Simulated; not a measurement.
# Fe: response to strain

Aim: deform Fe (equal xx and yy strain of +1 %) and compute stress, forces and field gradients with LAPW, PAW and all-electron datasets made for the crystal.

Method: DFT LDA, scalar-relativistic.

### 1 Starting point

Symmetry: Fmmm, No. 69, orthorhombic system. Conventional cell: a = 2.997 Å, b = 3.883 Å, c = 3.930 Å, α = 90.00°, β = 90.00°, γ = 90.00°. Fe (site symmetry mmm) has 12 Fe at 2.45 to 2.76 Å as nearest neighbours.

Coordinates:

```
Fe
1.0
     0.00000    1.94174    1.96511
     1.49844    0.00000    1.96511
     1.49844    1.94174    0.00000
Fe
1
Direct
  0.00000 0.00000 0.00000
```

### 2 The deformed structure

Space group Fmmm before, Fmmm after.

### 3 Full-potential LAPW

Input file input.yaml:

```yaml
crystal:
  lattice:
    - [0.0, 1.9611570875, 1.9651051623]
    - [1.513424107, 0.0, 1.9651051623]
    - [1.513424107, 1.9611570875, 0.0]
  atoms:
    - { symbol: Fe, position: [0.0, 0.0, 0.0], spin: 3.0 }
magnetization:
  spin_polarized: true
kpoints:
  mp_grid: { grid: [16, 16, 16] }
  band_path:
    path:
      - [0.0, 0.0, 0.0]
      - [0.5, 0.0, 0.5]
      - [0.5, 0.2494023738, 0.7494023738]
      - [0.5, 0.7505976262, 0.2505976262]
      - [0.5, 0.5, 0.0]
      - [0.9208045446, 0.5, 0.4208045446]
      - [0.0791954554, 0.5, 0.5791954554]
      - [0.0, 0.5, 0.5]
      - [0.0795146387, 0.5795146387, 0.5]
    npoints: 5
scf:
  occupations: { method: fermi_dirac, width: 0.05 }
hamiltonian:
  xc: lda
  pseudopotentials: { kind: all_electron, lapw: { basis_error: 0.0005 } }
output:
  forces: true
  stress: true
  eigenvalues: true
```

On the command line:

```sh
dft run input.yaml --threads 1 --pin off --max-ram 3072MiB --backend cpu --events-out ev --progress --plain --runs-dir out
```

The program printed, shortened:

```text
LAPW: plane waves up to 9.345 Å⁻¹, error target 5.0e-4 eV per atom; small_component_spin mean_spin; Fe in spheres of 1.239 Å, 16 of its electrons in bands, Dirac shells []
[...]
Pseudopotentials: kind: all_electron
Pseudopotential: Fe, LAPW, valence charge 16, Koelling and Harmon's equation, gaussian nucleus
Functional definition: SPW92
[...]
Crystal: 1 atoms, lattice volume = 11.665 Å³
Basis set: ecut = 332.70546687666905 eV, 157 PW (Γ), FFT grids on a1−a2, a2, a3, exchange–correlation at level 2
Bands: 14, of which v1, the nominal top of the filled ones, is band 8 counted from 1 (7 counted from 0)
Symmetry: 8 space group operations
Space group: Fmmm (ITA 69), of the structure as read, at distance tolerance 2.3e-5 Å
Magnetic group: BNS 69.521 (UNI 619), of the structure as read, at distance tolerance 2.3e-5 Å
k-points: 621 of 4096
[...]
Starting moments: Σ|m| = 3 μB on 1 of 1 site
[...]
SCF iter   1: F=—  HF=-34573.500455 eV  |F-HF|=—  |Δ(HF+E_count)|=         —  Δρ=3.29e-2 (↑3.29e-2 ↓3.13e-2)  dr2=4.72e-3  dr2_m=1.08e-1  M=2.294 μB ∫|m|=2.311 μB  β_m=0.30  ethr=2.90e-5  ⟨swp⟩=3.6  Hψ=135052  notcnv=0
[...]
the basis was enlarged: its passes take 978.7 KiB over the memory plan, 2 of 2 planned eigensolver slots
[...]
SCF iter   8: F=-34573.545132 eV  HF=-34573.545132 eV  |F-HF|=4.77e-9  |Δ(HF+E_count)|=   3.89e-8  Δρ=1.41e-6 (↑1.41e-6 ↓1.10e-6)  dr2=6.38e-11  dr2_m=1.45e-10  M=2.217 μB ∫|m|=2.278 μB  ethr=9.28e-12  ⟨swp⟩=2.5  Hψ=45581  notcnv=0
[...]
NSCF: frozen V_eff on 41 k-points
SCF converged after 8 iterations
Magnetization: 2.2168 μB (9.1084 up, 6.8916 down)
Absolute magnetization: 2.2783 μB (∫|ρ↑−ρ↓|)
Spin contamination: 0.0251 ħ² per cell (⟨S²⟩ above its minimum at these occupations)
Per-site moments (μB) at R_I (Å): [(2.2465397097971795, 1.2386070267255405)]
Free energy (F): -34573.545132 eV
[...]
E sigma→0 (E₀):  -34573.540243 eV
Entropy (-TS):   -0.009778 eV (-9.778 meV/atom)
Fermi energy:    17.709835 eV
[...]
--- Forces (eV/Å), atoms counted from 1 ---
  atom   1  Fe     0.00000000     0.00000000     0.00000000
[...]
--- Stress (GPa, compression-positive) ---
      -26.149949       0.000000       0.000000
        0.000000     -18.017962      -0.000000
        0.000000      -0.000000     -18.284177
  P = ⅓ Tr σ = -20.8174 GPa (-208.174 kbar)
--- Band table (eV; the first three rows and the last of 1242) ---
  k-point 0 ↑: bands = ["-69.5474", "-35.7477", "-35.7451", "-35.7436", "9.2226", "15.3078", "15.3240", "15.7330", "16.4697", "16.8928", "40.5803", "42.2383", "42.2796", "46.6057"]
[...]
```

Wall time 2 min (1 thread of Arm Neoverse V1, shared host); peak memory 1 GiB.

Result: pressure -20.82 GPa; no gap; spin moments Fe 2.25 μB.

### 4 PAW on the default files

Input file input.yaml:

```yaml
crystal:
  lattice:
    - [0.0, 1.9611570875, 1.9651051623]
    - [1.513424107, 0.0, 1.9651051623]
    - [1.513424107, 1.9611570875, 0.0]
  atoms:
    - { symbol: Fe, position: [0.0, 0.0, 0.0], spin: 3.0 }
magnetization:
  spin_polarized: true
kpoints:
  mp_grid: { grid: [16, 16, 16] }
scf:
  occupations: { method: fermi_dirac, width: 0.05 }
hamiltonian:
  xc: lda
  pseudopotentials: { kind: paw }
output:
  forces: true
  stress: true
  eigenvalues: true
  efg: { contact_densities: true }
  write_density: true
  write_potential: true
  elf: true
  volumetric_format: npy
```

On the command line:

```sh
dft run input.yaml --threads 1 --pin off --max-ram 3072MiB --backend cpu --events-out ev --progress --plain --runs-dir out
```

The program printed:

```text
Engine: dft
Pseudopotentials: kind: paw
Pseudopotential: Fe, paw, valence charge 16, recommended cutoff 420 eV (normal)
Functional definition: SPW92
  exchange = slater_x
  correlation = pw_c
Crystal: 1 atoms, lattice volume = 11.665 Å³
Basis set: ecut = 420 eV, 233 PW (Γ)
Bands: 14, of which v1, the nominal top of the filled ones, is band 8 counted from 1 (7 counted from 0)
Symmetry: 8 space group operations
Space group: Fmmm (ITA 69), of the structure as read, at distance tolerance 2.3e-5 Å
Magnetic group: BNS 69.521 (UNI 619), of the structure as read, at distance tolerance 2.3e-5 Å
k-points: 621 of 4096
Non-local potential: Fe, projectors of the file, l = 0: 3, l = 1: 2, l = 2: 3, l = 3: 1
PAW form: soft (Blöchl's): semilocal exchange-correlation on the pseudo side does not see the compensation charge
PAW frozen core: Fe, regenerated for the run's functional, and the local potential with it (the file was generated under x = pbe(κ = 0.804, μ = 0.2195149727645171), c = pbe(β = 0.06672455060314922))
PAW one-centre angular grid: Fe, 590 points (default); XC on 64 Gauss nodes
Initial density: superposition of atomic densities (chi_scale 0.1, normalization cell)
Starting moments: Σ|m| = 3 μB on 1 of 1 site
Initial wavefunctions: pseudopotential atomic-orbital guess
Functional: x = slater, c = lda
SCF iter   1: F=—  HF=-4420.142013 eV  |F-HF|=—  |Δ(HF+E_count)|=         —  Δρ=1.53e-1 (↑1.53e-1 ↓4.95e-2)  dr2=1.91e0  dr2_m=7.15e-1  M=2.055 μB ∫|m|=2.072 μB  β_m=0.30  ethr=3.10e-3  ⟨swp⟩=4.7  Hψ=82521  notcnv=0
Mixer restart at iter 1: flushing history
preconditioner: auto → none  [metal: Δε(μ)=0.001 eV  Ē_g=14.139 eV  σ=0.050 eV  W_gap=0.01  n_scr=0 (ndim 8)  ℏωp=30.8 eV  f_vac=0.000  D(μ)=1.22/eV (n_scr^D=14)]
SCF iter   2: F=—  HF=-4419.221281 eV  |F-HF|=—  |Δ(HF+E_count)|=   9.21e-1  Δρ=3.36e-2 (↑2.09e-2 ↓3.36e-2)  dr2=6.05e-2  dr2_m=5.67e-2  M=2.289 μB ∫|m|=2.326 μB  β_m=0.29  ethr=3.10e-3  ⟨swp⟩=3.2  Hψ=43854  notcnv=0  defer=1153
SCF iter   3: F=—  HF=-4419.468282 eV  |F-HF|=—  |Δ(HF+E_count)|=   2.47e-1  Δρ=2.42e-2 (↑2.00e-2 ↓2.42e-2)  dr2=2.28e-3  dr2_m=5.07e-2  M=2.237 μB ∫|m|=2.279 μB  β_m=0.56  ethr=3.78e-4  ⟨swp⟩=3.0  Hψ=35623  notcnv=0  defer=1184
SCF iter   4: F=—  HF=-4419.781928 eV  |F-HF|=—  |Δ(HF+E_count)|=   3.14e-1  Δρ=6.32e-3 (↑5.71e-3 ↓6.32e-3)  dr2=9.06e-3  dr2_m=1.12e-3  M=2.235 μB ∫|m|=2.291 μB  β_m=0.69  ethr=1.43e-5  ⟨swp⟩=2.5  Hψ=35685  notcnv=0  defer=1189
SCF iter   5: F=—  HF=-4419.825589 eV  |F-HF|=—  |Δ(HF+E_count)|=   4.37e-2  Δρ=3.86e-3 (↑3.86e-3 ↓2.09e-3)  dr2=2.93e-3  dr2_m=1.13e-4  M=2.229 μB ∫|m|=2.289 μB  β_m=0.80  ethr=1.43e-5  ⟨swp⟩=2.2  Hψ=36433  notcnv=0  defer=1193
SCF iter   6: F=—  HF=-4419.829024 eV  |F-HF|=—  |Δ(HF+E_count)|=   3.44e-3  Δρ=3.07e-4 (↑2.13e-4 ↓3.07e-4)  dr2=2.58e-6  dr2_m=6.60e-6  M=2.220 μB ∫|m|=2.281 μB  β_m=0.90  ethr=1.43e-5  ⟨swp⟩=2.3  Hψ=30825  notcnv=0  defer=1206
SCF iter   7: F=—  HF=-4419.829039 eV  |F-HF|=—  |Δ(HF+E_count)|=   1.47e-5  Δρ=1.99e-4 (↑1.99e-4 ↓4.71e-5)  dr2=2.40e-6  dr2_m=1.32e-6  M=2.219 μB ∫|m|=2.281 μB  β_m=0.95  ethr=1.61e-8  ⟨swp⟩=2.1  Hψ=28074  notcnv=0  defer=1208
SCF iter   8: F=—  HF=-4419.829039 eV  |F-HF|=—  |Δ(HF+E_count)|=   5.03e-7  Δρ=3.41e-5 (↑3.41e-5 ↓7.80e-6)  dr2=1.20e-7  dr2_m=2.63e-8  M=2.219 μB ∫|m|=2.281 μB  β_m=0.92  ethr=1.50e-8  ⟨swp⟩=1.8  Hψ=21004  notcnv=0  defer=1208
SCF iter   9: F=—  HF=-4419.829039 eV  |F-HF|=—  |Δ(HF+E_count)|=   1.41e-8  Δρ=1.69e-6 (↑1.69e-6 ↓9.06e-7)  dr2=2.71e-10  dr2_m=9.40e-11  M=2.219 μB ∫|m|=2.281 μB  β_m=0.96  ethr=7.52e-10  ⟨swp⟩=2.2  Hψ=22266  notcnv=0  defer=1208
SCF iter  10: F=-4419.829039 eV  HF=-4419.829039 eV  |F-HF|=7.28e-12  |Δ(HF+E_count)|=  1.58e-10  Δρ=2.61e-7 (↑1.90e-7 ↓2.61e-7)  dr2=1.14e-11  dr2_m=3.30e-13  M=2.219 μB ∫|m|=2.281 μB  ethr=1.69e-12  ⟨swp⟩=6.8  Hψ=85024  notcnv=0
SCF 1 converged in 10 iterations: F = -4419.829039 eV  dr2 = 1.14e-11
SCF converged after 10 iterations
Magnetization: 2.2192 μB (9.1096 up, 6.8904 down)
Absolute magnetization: 2.2810 μB (∫|ρ↑−ρ↓|, with the PAW one-centre terms)
Spin contamination: 0.0252 ħ² per cell (⟨S²⟩ above its minimum at these occupations)
Per-site moments (μB) at R_I (Å): [(2.2320908592586104, 1.0218508122753407)]
Free energy (F): -4419.829039 eV
Harris-Foulkes:  -4419.829039 eV  (|F-HF|=7.28e-12)
Internal energy: -4419.819274 eV  (E = F + TS)
E sigma→0 (E₀):  -4419.824156 eV
Entropy (-TS):   -0.009765 eV (-9.765 meV/atom)
Fermi energy:    17.588342 eV
--- Per-component energies (eV) ---
  E_band       = -222.682663
  E_kinetic    = 350.177659
  E_local      = -2101.085053  (includes V_loc(G=0)·N_el)
  E_nonlocal   = 222.806325
  E_hartree    = 877.615879
  E_xc         = -116.799483
  E_vxc        = -151.157033  (∫ρ·V_xc dr)
  E_paw        = -1305.664069  (= ΣΔE_a)
  E_vpaw       = -298.657277  (= ΣTr[D̂ρ^β])
  E_aug_tail   = 0.000775  (compensation charges beyond the density's cutoff)
  E_ewald      = -2347.272842
  E_core_change = 0.401536  (= ΣΔE_core)
  E_smearing   = -0.009765  (= −TS)
  E_closure    = 0.000000  (closes the sum)
  Σ components = -4419.829039   (vs F -4419.829039, Δ=0.00e0)
--- Forces (eV/Å), atoms counted from 1 ---
  atom   1  Fe     0.00000000     0.00000000     0.00000000
  max |Σ_I F_I| component: 0.00e0 eV/Å
--- Stress (GPa, compression-positive) ---
      -26.040943       0.000000      -0.000000
        0.000000     -17.908586      -0.000000
       -0.000000      -0.000000     -18.176138
  P = ⅓ Tr σ = -20.7086 GPa (-207.086 kbar)
--- PAW observables at the nuclei: V_zz in 10²¹ V/m², potentials from the cell's mean, atoms counted from 1 ---
  atom   1  Fe V_zz =    +0.757098   η = 0.0160   by run symmetry: allowed
            electrostatic potential = -3212.019538 V   contact ρ = 100004.619214 e/Å³   contact ρ_s (e/Å³): all electrons -3.645290, valence +2.050987
--- Band table (eV; the first three rows and the last of 1242) ---
  k-point 0 ↑: bands = ["-69.6848", "-35.8793", "-35.8758", "-35.8743", "9.0899", "15.1822", "15.1986", "15.6088", "16.3501", "16.7740", "40.4693", "42.1257", "42.1671", "46.4331"]
  k-point 1 ↑: bands = ["-69.6821", "-35.8926", "-35.8797", "-35.8768", "9.2454", "15.1875", "15.2152", "15.6286", "16.3257", "16.7543", "39.9653", "41.4970", "42.0468", "45.7464"]
  k-point 2 ↑: bands = ["-69.6742", "-35.9355", "-35.8925", "-35.8769", "9.7000", "15.1721", "15.1980", "15.7709", "16.2706", "16.7132", "37.9948", "40.6496", "41.7952", "44.8609"]
  k-point 620 ↓: bands = ["-67.0746", "-33.8245", "-33.5749", "-33.4287", "14.0436", "15.5327", "18.7748", "19.3198", "19.4345", "20.1814", "26.6196", "34.5587", "36.0106", "40.1949"]
```

Wall time 26 s (1 thread of Arm Neoverse V1, shared host); peak memory 0.47 GiB.

Result: pressure -20.71 GPa; no gap; spin moments Fe 2.23 μB; Vzz Fe 0.76 (η = 0.02) (10²¹ V/m²).


Density in a lattice plane of the grid's cell (edges 2.78 and 3.03 Å, at 0.000 of the third edge), which holds Fe.

Values in e/Å³, 12 rows by 12 columns:
```
23.11 16.48  6.91  1.92  0.53  0.29  0.25  0.29  0.53  1.92  6.91 16.47
 7.97  5.89  2.69  0.91  0.39  0.28  0.25  0.28  0.39  0.91  2.69  5.89
 1.35  1.07  0.65  0.41  0.30  0.26  0.25  0.26  0.30  0.41  0.65  1.07
 0.40  0.37  0.33  0.29  0.27  0.26  0.25  0.26  0.27  0.29  0.33  0.37
 0.25  0.24  0.24  0.24  0.25  0.25  0.25  0.25  0.25  0.24  0.24  0.24
 0.21  0.21  0.22  0.23  0.25  0.25  0.26  0.25  0.25  0.23  0.22  0.21
 0.25  0.24  0.24  0.24  0.25  0.25  0.25  0.25  0.25  0.24  0.24  0.24
 0.40  0.37  0.33  0.29  0.27  0.26  0.25  0.26  0.27  0.29  0.33  0.37
 1.35  1.07  0.65  0.41  0.30  0.26  0.25  0.26  0.30  0.41  0.65  1.07
 7.97  5.89  2.69  0.91  0.39  0.28  0.25  0.28  0.39  0.91  2.69  5.89
23.11 16.47  6.91  1.92  0.53  0.29  0.25  0.29  0.53  1.92  6.91 16.48
35.56 24.74  9.93  2.64  0.63  0.30  0.26  0.30  0.63  2.64  9.93 24.74
```
Columns run along the first of these edges and rows up along the second, over one cell in 12 and 12 even steps from the bottom left corner. Atoms in the plane (fractional): Fe at (0.00, 0.00).

ELF in the same plane.

Ten even steps from '0' (0.15) to '9' (0.90):
```
9886421000121000124688
8765320001121100023567
6554210001222100012455
3322100012232210001223
1100000122333221000001
0000001222333222100000
0000112222222222211000
0011122222222222221110
1222222222222222222222
2222222222222222222222
1222222222222222222222
0011122222222222221110
0000112222222222211000
0000001222333222100000
1100000122333221000001
3322100012232210001223
6554210001222100012455
8765320001121100023567
9886421000121000124688
9987531000121000135789
```
Columns run along the first of these edges and rows up along the second, over one cell in 22 and 20 even steps from the bottom left corner. Atoms in the plane (fractional): Fe at (0.00, 0.00).

Both are smooth fields of the valence electrons: close to the nuclei they are not physical.

Spin density (up less down) in a lattice plane of the grid's cell (edges 2.78 and 3.03 Å, at 0.000 of the third edge), which holds Fe.

Values in e/Å³, 12 rows by 12 columns:
```
 3.84  2.59  1.08  0.36  0.09  0.01 -0.01  0.01  0.09  0.36  1.08  2.59
 1.51  1.00  0.40  0.13  0.03  0.00 -0.01  0.00  0.03  0.13  0.40  1.00
 0.36  0.24  0.10  0.03  0.00 -0.01 -0.02 -0.01  0.00  0.03  0.10  0.24
 0.08  0.06  0.02  0.00 -0.01 -0.01 -0.01 -0.01 -0.01  0.00  0.02  0.06
 0.00  0.00 -0.01 -0.01 -0.01 -0.01 -0.01 -0.01 -0.01 -0.01 -0.01  0.00
-0.01 -0.02 -0.02 -0.02 -0.01  0.00  0.00  0.00 -0.01 -0.02 -0.02 -0.02
 0.00  0.00 -0.01 -0.01 -0.01 -0.01 -0.01 -0.01 -0.01 -0.01 -0.01  0.00
 0.08  0.06  0.02  0.00 -0.01 -0.01 -0.01 -0.01 -0.01  0.00  0.02  0.06
 0.36  0.24  0.10  0.03  0.00 -0.01 -0.02 -0.01  0.00  0.03  0.10  0.24
 1.51  1.00  0.40  0.13  0.03  0.00 -0.01  0.00  0.03  0.13  0.40  1.00
 3.84  2.59  1.08  0.36  0.09  0.01 -0.01  0.01  0.09  0.36  1.08  2.59
 5.97  4.08  1.75  0.56  0.13  0.02  0.00  0.02  0.13  0.56  1.75  4.08
```
Columns run along the first of these edges and rows up along the second, over one cell in 12 and 12 even steps from the bottom left corner. Atoms in the plane (fractional): Fe at (0.00, 0.00).

(Part 1 of 2 ends here.)
